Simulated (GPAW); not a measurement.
# Ti3As (Pm-3n) in GPAW: further runs

The runs below take Ti3As through relaxation of cell and atoms, with PBEsol.

All numbers are computed with GPAW 26.7.0; they aren't measurements. Logs are shortened: lines on timing, memory, paths and dates and some standing lists are left out, and cuts for length are marked. The log counts tension as positive stress, the text compression.

## Step 1: The crystal as given

It takes space group Pm-3n (No. 223, cubic). Conventional cell: a = 5.022 Å, b = 5.022 Å, c = 5.022 Å, α = 90.00°, β = 90.00°, γ = 90.00°. Around As (site symmetry m-3) lie 12 Ti at 2.81 Å. Ti (site symmetry -4m2) is surrounded by 2 Ti at 2.51 Å and 4 As at 2.81 Å.

The cell comes from a database or a generator and needn't be the stable form of this composition.

## Step 2: Relaxation of cell and atoms, PBEsol, target pressure 5 GPa, at which the enthalpy is minimised

File run.py:

```python
from ase import Atoms
from ase.filters import FrechetCellFilter
from ase.io import write
from ase.optimize import BFGS
from ase.units import GPa
from gpaw import GPAW, PW, setup_paths

setup_paths.insert(0, '.')

atoms = Atoms(['As', 'As', 'Ti', 'Ti', 'Ti', 'Ti', 'Ti', 'Ti'],
              cell=[[5.021765, 0.0, 0.0],
                    [0.0, 5.021765, 0.0],
                    [0.0, 0.0, 5.021765]],
              scaled_positions=[[0.0, 0.0, 0.0],
                                [0.5, 0.5, 0.5],
                                [0.0, 0.5, 0.75],
                                [0.0, 0.5, 0.25],
                                [0.75, 0.0, 0.5],
                                [0.25, 0.0, 0.5],
                                [0.5, 0.75, 0.0],
                                [0.5, 0.25, 0.0]],
              pbc=True)

calc = GPAW(mode=PW(600),
            xc='PBEsol',
            kpts={'size': (4, 4, 4), 'gamma': True},
            occupations={'name': 'fermi-dirac', 'width': 0.05},
            nbands=73,
            convergence={'density': 1e-05, 'forces': 0.0001},
            maxiter=150,
            txt='gpaw.txt')
atoms.calc = calc
opt = BFGS(FrechetCellFilter(atoms, scalar_pressure=5 * GPa), trajectory='relax.traj', logfile='-')
done = opt.run(fmax=0.02, steps=60)
calc.write('gs.gpw')
write('result.traj', atoms)
print('Converged:', done)
print('Cell:', atoms.cell.cellpar().round(4))
print('Volume:', round(atoms.get_volume(), 4))
print(atoms.get_scaled_positions().round(5))
```

Potentials or basis: PAW data sets generated in the run's folder for this functional, pw.

The run is started by

```console
gpaw-setup -f PBEsol As Ti
OMP_NUM_THREADS=1 python run.py
```

gpaw.txt:

```text
__  _  _
 | _ |_)|_||  |
 |__||  | ||/\| - 26.7.0

Input parameters:
  mode=PW(ecut=600.0),
  convergence={'density': 1e-05, 'forces': 0.0001},
  kpts=MonkhorstPack(size=(4, 4, 4), gamma=True),
  maxiter=150,
  nbands=73,
  occupations=Occupations(name='fermi-dirac', width=0.05),
  xc=XC(name='PBEsol')

Diagonalizing LCAO Hamiltonian
Converting LCAO to pw mode
    .-----------.
   /|           |
  / |           |
 * Ti           |
 |  |    As     |
 |  |           |
 | TTi----Ti----.
 | /     Ti    /
 |/     Ti    /
 As----------*

Atoms  # Å, Bohr magnetons
|   | symbol |        x |        y |        z |    initial magnetic moments |
|---|--------|----------|----------|----------|-----------------------------|
| 0 |     As | 0.000000 | 0.000000 | 0.000000 | ( 0.0000,  0.0000,  0.0000) |
| 1 |     As | 2.510883 | 2.510883 | 2.510883 | ( 0.0000,  0.0000,  0.0000) |
| 2 |     Ti | 0.000000 | 2.510883 | 3.766324 | ( 0.0000,  0.0000,  0.0000) |
| 3 |     Ti | 0.000000 | 2.510883 | 1.255441 | ( 0.0000,  0.0000,  0.0000) |
| 4 |     Ti | 3.766324 | 0.000000 | 2.510883 | ( 0.0000,  0.0000,  0.0000) |
| 5 |     Ti | 1.255441 | 0.000000 | 2.510883 | ( 0.0000,  0.0000,  0.0000) |
| 6 |     Ti | 2.510883 | 3.766324 | 0.000000 | ( 0.0000,  0.0000,  0.0000) |
| 7 |     Ti | 2.510883 | 1.255441 | 0.000000 | ( 0.0000,  0.0000,  0.0000) |

Unit cell  # Å
| periodic |        x |        y |        z |  lengths |    angles |
|----------|----------|----------|----------|----------|-----------|
|      yes | 5.021765 | 0.000000 | 0.000000 | 5.021765 | 90.000000 |
|      yes | 0.000000 | 5.021765 | 0.000000 | 5.021765 | 90.000000 |
|      yes | 0.000000 | 0.000000 | 5.021765 | 5.021765 | 90.000000 |

Number of symmetries: 24
Symmetry operations  # r_c * U_cc + t_c -> r_c
|    | kind |            matrix            |
|----|------|------------------------------|
|  0 |  E   |  1, 0, 0,  0, 1, 0,  0, 0, 1 |
|  1 |  σ   |  1, 0, 0,  0, 1, 0,  0, 0,-1 |
|  2 |  σ   |  1, 0, 0,  0,-1, 0,  0, 0, 1 |
|  3 |  C2  |  1, 0, 0,  0,-1, 0,  0, 0,-1 |
|  4 |  C3  |  0, 1, 0,  0, 0, 1,  1, 0, 0 |
|  5 |  S6  |  0, 1, 0,  0, 0, 1, -1, 0, 0 |
|  6 |  S6  |  0, 1, 0,  0, 0,-1,  1, 0, 0 |
|  7 |  C3  |  0, 1, 0,  0, 0,-1, -1, 0, 0 |
|  8 |  C3  |  0, 0, 1,  1, 0, 0,  0, 1, 0 |
[... 217 lines left out ...]
Forces  # eV/Ang
|        x |        y |        z |
|----------|----------|----------|
|  0.00000 |  0.00000 |  0.00000 |  # As   0
|  0.00000 |  0.00000 |  0.00000 |  # As   1
| -0.00000 |  0.00000 | -0.00001 |  # Ti   2
| -0.00000 |  0.00000 |  0.00001 |  # Ti   3
| -0.00001 |  0.00000 |  0.00000 |  # Ti   4
|  0.00001 |  0.00000 |  0.00000 |  # Ti   5
|  0.00000 | -0.00001 |  0.00000 |  # Ti   6
|  0.00000 |  0.00001 |  0.00000 |  # Ti   7

Interpolating wave functions to new cell
    .-----------.
   /|           |
  / |           |
 * Ti           |
 |  |    As     |
 |  |           |
 | TTi----Ti----.
 | /     Ti    /
 |/     Ti    /
 As----------*

Atoms  # Å, Bohr magnetons
|   | symbol |         x |        y |        z |    initial magnetic moments |
|---|--------|-----------|----------|----------|-----------------------------|
| 0 |     As |  0.000000 | 0.000000 | 0.000000 | ( 0.0000,  0.0000,  0.0000) |
| 1 |     As |  2.506454 | 2.506454 | 2.506454 | ( 0.0000,  0.0000,  0.0000) |
| 2 |     Ti | -0.000000 | 2.506454 | 3.759681 | ( 0.0000,  0.0000,  0.0000) |
| 3 |     Ti | -0.000000 | 2.506454 | 1.253227 | ( 0.0000,  0.0000,  0.0000) |
| 4 |     Ti |  3.759681 | 0.000000 | 2.506454 | ( 0.0000,  0.0000,  0.0000) |
| 5 |     Ti |  1.253227 | 0.000000 | 2.506454 | ( 0.0000,  0.0000,  0.0000) |
| 6 |     Ti |  2.506454 | 3.759681 | 0.000000 | ( 0.0000,  0.0000,  0.0000) |
| 7 |     Ti |  2.506454 | 1.253227 | 0.000000 | ( 0.0000,  0.0000,  0.0000) |

Unit cell  # Å
| periodic |        x |        y |        z |  lengths |    angles |
|----------|----------|----------|----------|----------|-----------|
|      yes | 5.012908 | 0.000000 | 0.000000 | 5.012908 | 90.000000 |
|      yes | 0.000000 | 5.012908 | 0.000000 | 5.012908 | 90.000000 |
|      yes | 0.000000 | 0.000000 | 5.012908 | 5.012908 | 90.000000 |

Number of symmetries: 24
Symmetry operations  # r_c * U_cc + t_c -> r_c
|    | kind |            matrix            |
|----|------|------------------------------|
|  0 |  E   |  1, 0, 0,  0, 1, 0,  0, 0, 1 |
|  1 |  σ   |  1, 0, 0,  0, 1, 0,  0, 0,-1 |
|  2 |  σ   |  1, 0, 0,  0,-1, 0,  0, 0, 1 |
[... 165 lines left out ...]
|iter:   8| |  -57.653327c| -7.79c| -5.23c|      |
|iter:   9| |  -57.653327c| -8.20c| -5.60c|-3.62 |
|iter:  10| |  -57.653327c| -8.56c| -6.47c|-4.58c|

Converged in 10 steps
Energy contributions relative to reference atoms: (reference = -262105.372045)

Energy contributions:
  Kinetic:          48.377108
  Coulomb:         -39.958382
  Zero:             -0.203995
  External:          0.000000
  Xc:              -65.812014
  Entropy:          -0.112087
  Spinorbit:         0.000000
  ----------------------------
  Free energy:     -57.709370
  Extrapolated:    -57.653327
[... 50 lines left out ...]
Interpolating wave functions to new cell

         Ti

               As
         TTi    Ti
                Ti

       As     Ti

Atoms  # Å, Bohr magnetons
|   | symbol |         x |        y |         z |    initial magnetic moments |
|---|--------|-----------|----------|-----------|-----------------------------|
| 0 |     As |  0.000000 | 0.000000 |  0.000000 | ( 0.0000,  0.0000,  0.0000) |
| 1 |     As |  2.446925 | 2.446925 |  2.446925 | ( 0.0000,  0.0000,  0.0000) |
| 2 |     Ti | -0.000000 | 2.446925 |  3.670388 | ( 0.0000,  0.0000,  0.0000) |
| 3 |     Ti | -0.000000 | 2.446925 |  1.223462 | ( 0.0000,  0.0000,  0.0000) |
| 4 |     Ti |  3.670388 | 0.000000 |  2.446925 | ( 0.0000,  0.0000,  0.0000) |
| 5 |     Ti |  1.223462 | 0.000000 |  2.446925 | ( 0.0000,  0.0000,  0.0000) |
| 6 |     Ti |  2.446925 | 3.670388 |  0.000000 | ( 0.0000,  0.0000,  0.0000) |
| 7 |     Ti |  2.446925 | 1.223462 | -0.000000 | ( 0.0000,  0.0000,  0.0000) |

Unit cell  # Å
| periodic |         x |         y |        z |  lengths |    angles |
|----------|-----------|-----------|----------|----------|-----------|
|      yes |  4.893851 |  0.000000 | 0.000000 | 4.893851 | 90.000000 |
|      yes | -0.000000 |  4.893851 | 0.000000 | 4.893851 | 90.000000 |
|      yes | -0.000000 | -0.000000 | 4.893851 | 4.893851 | 90.000000 |

Number of symmetries: 24
Symmetry operations  # r_c * U_cc + t_c -> r_c
|    | kind |            matrix            |
|----|------|------------------------------|
|  0 |  E   |  1, 0, 0,  0, 1, 0,  0, 0, 1 |
|  1 |  σ   |  1, 0, 0,  0, 1, 0,  0, 0,-1 |
|  2 |  σ   |  1, 0, 0,  0,-1, 0,  0, 0, 1 |
|  3 |  C2  |  1, 0, 0,  0,-1, 0,  0, 0,-1 |
|  4 |  C3  |  0, 1, 0,  0, 0, 1,  1, 0, 0 |
|  5 |  S6  |  0, 1, 0,  0, 0, 1, -1, 0, 0 |
|  6 |  S6  |  0, 1, 0,  0, 0,-1,  1, 0, 0 |
|  7 |  C3  |  0, 1, 0,  0, 0,-1, -1, 0, 0 |
|  8 |  C3  |  0, 0, 1,  1, 0, 0,  0, 1, 0 |
[... 206 lines left out ...]
No gap
No difference between direct/indirect transitions

Stress tensor  # eV/Ang^3
|         x |         y |         z |
|-----------|-----------|-----------|
| -0.036080 |  0.000000 |  0.000000 |
|  0.000000 | -0.036080 |  0.000000 |
|  0.000000 |  0.000000 | -0.036080 |

Forces  # eV/Ang
|        x |        y |        z |
|----------|----------|----------|
|  0.00000 |  0.00000 |  0.00000 |  # As   0
|  0.00000 |  0.00000 |  0.00000 |  # As   1
|  0.00000 |  0.00000 | -0.00000 |  # Ti   2
|  0.00000 |  0.00000 |  0.00000 |  # Ti   3
| -0.00000 |  0.00000 |  0.00000 |  # Ti   4
|  0.00000 |  0.00000 |  0.00000 |  # Ti   5
|  0.00000 | -0.00000 |  0.00000 |  # Ti   6
|  0.00000 |  0.00000 |  0.00000 |  # Ti   7

Interpolating wave functions to new cell

         Ti

               As
         TTi    Ti
                Ti

       As     Ti

Atoms  # Å, Bohr magnetons
|   | symbol |         x |        y |         z |    initial magnetic moments |
|---|--------|-----------|----------|-----------|-----------------------------|
| 0 |     As |  0.000000 | 0.000000 |  0.000000 | ( 0.0000,  0.0000,  0.0000) |
| 1 |     As |  2.451160 | 2.451160 |  2.451160 | ( 0.0000,  0.0000,  0.0000) |
| 2 |     Ti | -0.000000 | 2.451160 |  3.676741 | ( 0.0000,  0.0000,  0.0000) |
| 3 |     Ti | -0.000000 | 2.451160 |  1.225580 | ( 0.0000,  0.0000,  0.0000) |
| 4 |     Ti |  3.676741 | 0.000000 |  2.451160 | ( 0.0000,  0.0000,  0.0000) |
| 5 |     Ti |  1.225580 | 0.000000 |  2.451160 | ( 0.0000,  0.0000,  0.0000) |
| 6 |     Ti |  2.451160 | 3.676741 | -0.000000 | ( 0.0000,  0.0000,  0.0000) |
| 7 |     Ti |  2.451160 | 1.225580 | -0.000000 | ( 0.0000,  0.0000,  0.0000) |

Unit cell  # Å
| periodic |         x |        y |         z |  lengths |    angles |
|----------|-----------|----------|-----------|----------|-----------|
|      yes |  4.902321 | 0.000000 | -0.000000 | 4.902321 | 90.000000 |
|      yes | -0.000000 | 4.902321 | -0.000000 | 4.902321 | 90.000000 |
|      yes | -0.000000 | 0.000000 |  4.902321 | 4.902321 | 90.000000 |

Number of symmetries: 24
Symmetry operations  # r_c * U_cc + t_c -> r_c
|    | kind |            matrix            |
|----|------|------------------------------|
|  0 |  E   |  1, 0, 0,  0, 1, 0,  0, 0, 1 |
|  1 |  σ   |  1, 0, 0,  0, 1, 0,  0, 0,-1 |
|  2 |  σ   |  1, 0, 0,  0,-1, 0,  0, 0, 1 |
|  3 |  C2  |  1, 0, 0,  0,-1, 0,  0, 0,-1 |
|  4 |  C3  |  0, 1, 0,  0, 0, 1,  1, 0, 0 |
|  5 |  S6  |  0, 1, 0,  0, 0, 1, -1, 0, 0 |
|  6 |  S6  |  0, 1, 0,  0, 0,-1,  1, 0, 0 |
|  7 |  C3  |  0, 1, 0,  0, 0,-1, -1, 0, 0 |
|  8 |  C3  |  0, 0, 1,  1, 0, 0,  0, 1, 0 |
[... 149 lines left out ...]
SCF iterations
|iter     | |      energy | eigst |  dens |force |
|---------|-|-------------|-------|-------|------|
|iter:   1| |  -57.616956 | -1.82 |       |      |
|iter:   2| |  -57.616217 | -3.37 | -2.52 |      |
|iter:   3| |  -57.612856c| -3.60 | -2.58 |      |
|iter:   4| |  -57.612866c| -4.83 | -3.28 |      |
|iter:   5| |  -57.612883c| -6.00 | -3.65 |      |
|iter:   6| |  -57.612886c| -6.68 | -4.06 |      |
|iter:   7| |  -57.612886c| -7.87c| -4.94 |      |
|iter:   8| |  -57.612886c| -8.43c| -5.24c|      |
|iter:   9| |  -57.612886c| -8.55c| -5.60c|-3.65 |
|iter:  10| |  -57.612886c| -9.16c| -6.54c|-4.64c|

Converged in 10 steps
Energy contributions relative to reference atoms: (reference = -262105.372045)

Energy contributions:
  Kinetic:          75.433400
  Coulomb:         -59.969618
  Zero:             -0.260249
  External:          0.000000
  Xc:              -72.760352
  Entropy:          -0.112136
  Spinorbit:         0.000000
  ----------------------------
  Free energy:     -57.668954
  Extrapolated:    -57.612886
[... 28 lines left out ...]
No gap
No difference between direct/indirect transitions

Stress tensor  # eV/Ang^3
|         x |         y |         z |
|-----------|-----------|-----------|
| -0.030897 |  0.000000 |  0.000000 |
|  0.000000 | -0.030897 |  0.000000 |
|  0.000000 |  0.000000 | -0.030897 |

Forces  # eV/Ang
|        x |        y |        z |
|----------|----------|----------|
|  0.00000 |  0.00000 |  0.00000 |  # As   0
| -0.00000 | -0.00000 | -0.00000 |  # As   1
|  0.00000 |  0.00000 | -0.00001 |  # Ti   2
|  0.00000 |  0.00000 |  0.00001 |  # Ti   3
| -0.00001 |  0.00000 |  0.00000 |  # Ti   4
|  0.00001 |  0.00000 |  0.00000 |  # Ti   5
|  0.00000 | -0.00001 |  0.00000 |  # Ti   6
|  0.00000 |  0.00001 |  0.00000 |  # Ti   7

# Writing to gs.gpw (mode='')
```

Wall time 3.9 min (1 thread of Arm Neoverse V2, shared host); peak memory 0.34 GiB.

What came out:

```
Free energy                                            : -57.6690 eV
Relaxed volume                                         : 14.73 Å³/atom
Relaxed cell                                           : a = 4.902 Å, b = 4.902 Å, c = 4.902 Å, α = 90.00°, β = 90.00°, γ = 90.00°
Space group after relaxing (to 0.05 Å)                 : Pm-3n (No. 223)
Energy change on relaxing (the enthalpy is what falls) : +3.0 meV/atom
Ionic steps                                            : 4
Pressure after relaxing                                : 5.0 GPa
Band gap on the k mesh                                 : none (metal or under the smearing width)
```

The path:
```csv
step,energy change (eV),largest force (eV/Å),pressure (GPa),volume (Å³)
1,0.0000,0.0000,-5.01,126.64
2,-0.0168,0.0000,-4.37,125.97
3,0.0477,0.0000,5.78,117.21
4,0.0237,0.0000,4.95,117.82
```

Final structure:
```
CELL_PARAMETERS angstrom
4.90232 0.00000 0.00000
0.00000 4.90232 0.00000
0.00000 0.00000 4.90232
ATOMIC_POSITIONS crystal
As 0.00000 0.00000 0.00000
As 0.50000 0.50000 0.50000
Ti 0.00000 0.50000 0.75000
Ti 0.00000 0.50000 0.25000
Ti 0.75000 0.00000 0.50000
Ti 0.25000 0.00000 0.50000
Ti 0.50000 0.75000 0.00000
Ti 0.50000 0.25000 0.00000
```

Caveat: the real-space grid changes only in steps as the cell moves.

## Step 3: Relaxation of cell and atoms, PBEsol, target pressure 10 GPa, at which the enthalpy is minimised

Changes to run.py since step 2:

```diff
@@ -32,3 +32,3 @@
 atoms.calc = calc
-opt = BFGS(FrechetCellFilter(atoms, scalar_pressure=5 * GPa), trajectory='relax.traj', logfile='-')
+opt = BFGS(FrechetCellFilter(atoms, scalar_pressure=10 * GPa), trajectory='relax.traj', logfile='-')
 done = opt.run(fmax=0.02, steps=60)
```

Potentials or basis: PAW data sets generated in the run's folder for this functional, pw.

The run is started by

```console
gpaw-setup -f PBEsol As Ti
OMP_NUM_THREADS=1 python run.py
```

It took 4.7 min on 1 thread of Arm Neoverse V2, shared host; peak memory 0.36 GiB.

It converged, with:

```
Free energy                                            : -57.4893 eV
Relaxed volume                                         : 14.29 Å³/atom
Relaxed cell                                           : a = 4.853 Å, b = 4.853 Å, c = 4.853 Å, α = 90.00°, β = 90.00°, γ = 90.00°
Space group after relaxing (to 0.05 Å)                 : Pm-3n (No. 223)
Energy change on relaxing (the enthalpy is what falls) : +25.3 meV/atom
Ionic steps                                            : 5
Pressure after relaxing                                : 10.0 GPa
Band gap on the k mesh                                 : none (metal or under the smearing width)
```

The path:
| step | energy change (eV) | largest force (eV/Å) | pressure (GPa) | volume (Å³) |
| --- | --- | --- | --- | --- |
| 1 | 0.0000 | 0.0000 | -5.01 | 126.64 |
| 2 | -0.0241 | 0.0000 | -4.05 | 125.64 |
| 3 | 0.0762 | 0.0000 | 6.68 | 116.56 |
| 4 | 0.2155 | 0.0000 | 10.29 | 114.13 |
| 5 | 0.2027 | 0.0000 | 9.99 | 114.33 |

Final structure:
```
CELL_PARAMETERS angstrom
4.85341 0.00000 0.00000
0.00000 4.85341 0.00000
0.00000 0.00000 4.85341
ATOMIC_POSITIONS crystal
As 0.00000 0.00000 0.00000
As 0.50000 0.50000 0.50000
Ti 0.00000 0.50000 0.75000
Ti 0.00000 0.50000 0.25000
Ti 0.75000 0.00000 0.50000
Ti 0.25000 0.00000 0.50000
Ti 0.50000 0.75000 0.00000
Ti 0.50000 0.25000 0.00000
```

Levels at points of the mesh, in eV from the Fermi level:
```csv
k point,band 39,band 40,band 41,band 42,band 43,band 44
"(0.00, 0.00, 0.00)",-0.65,-0.30,-0.30,-0.30,0.47,0.47
"(0.50, 0.00, 0.00)",-0.56,-0.56,-0.39,-0.39,-0.12,-0.12
"(0.50, 0.50, 0.00)",-0.15,0.36,0.36,0.87,0.87,0.96
"(0.50, 0.50, 0.50)",0.44,0.44,0.44,0.44,0.50,0.50
```

Caveat: the real-space grid changes only in steps as the cell moves.

(Continued in part 2 of 2.)
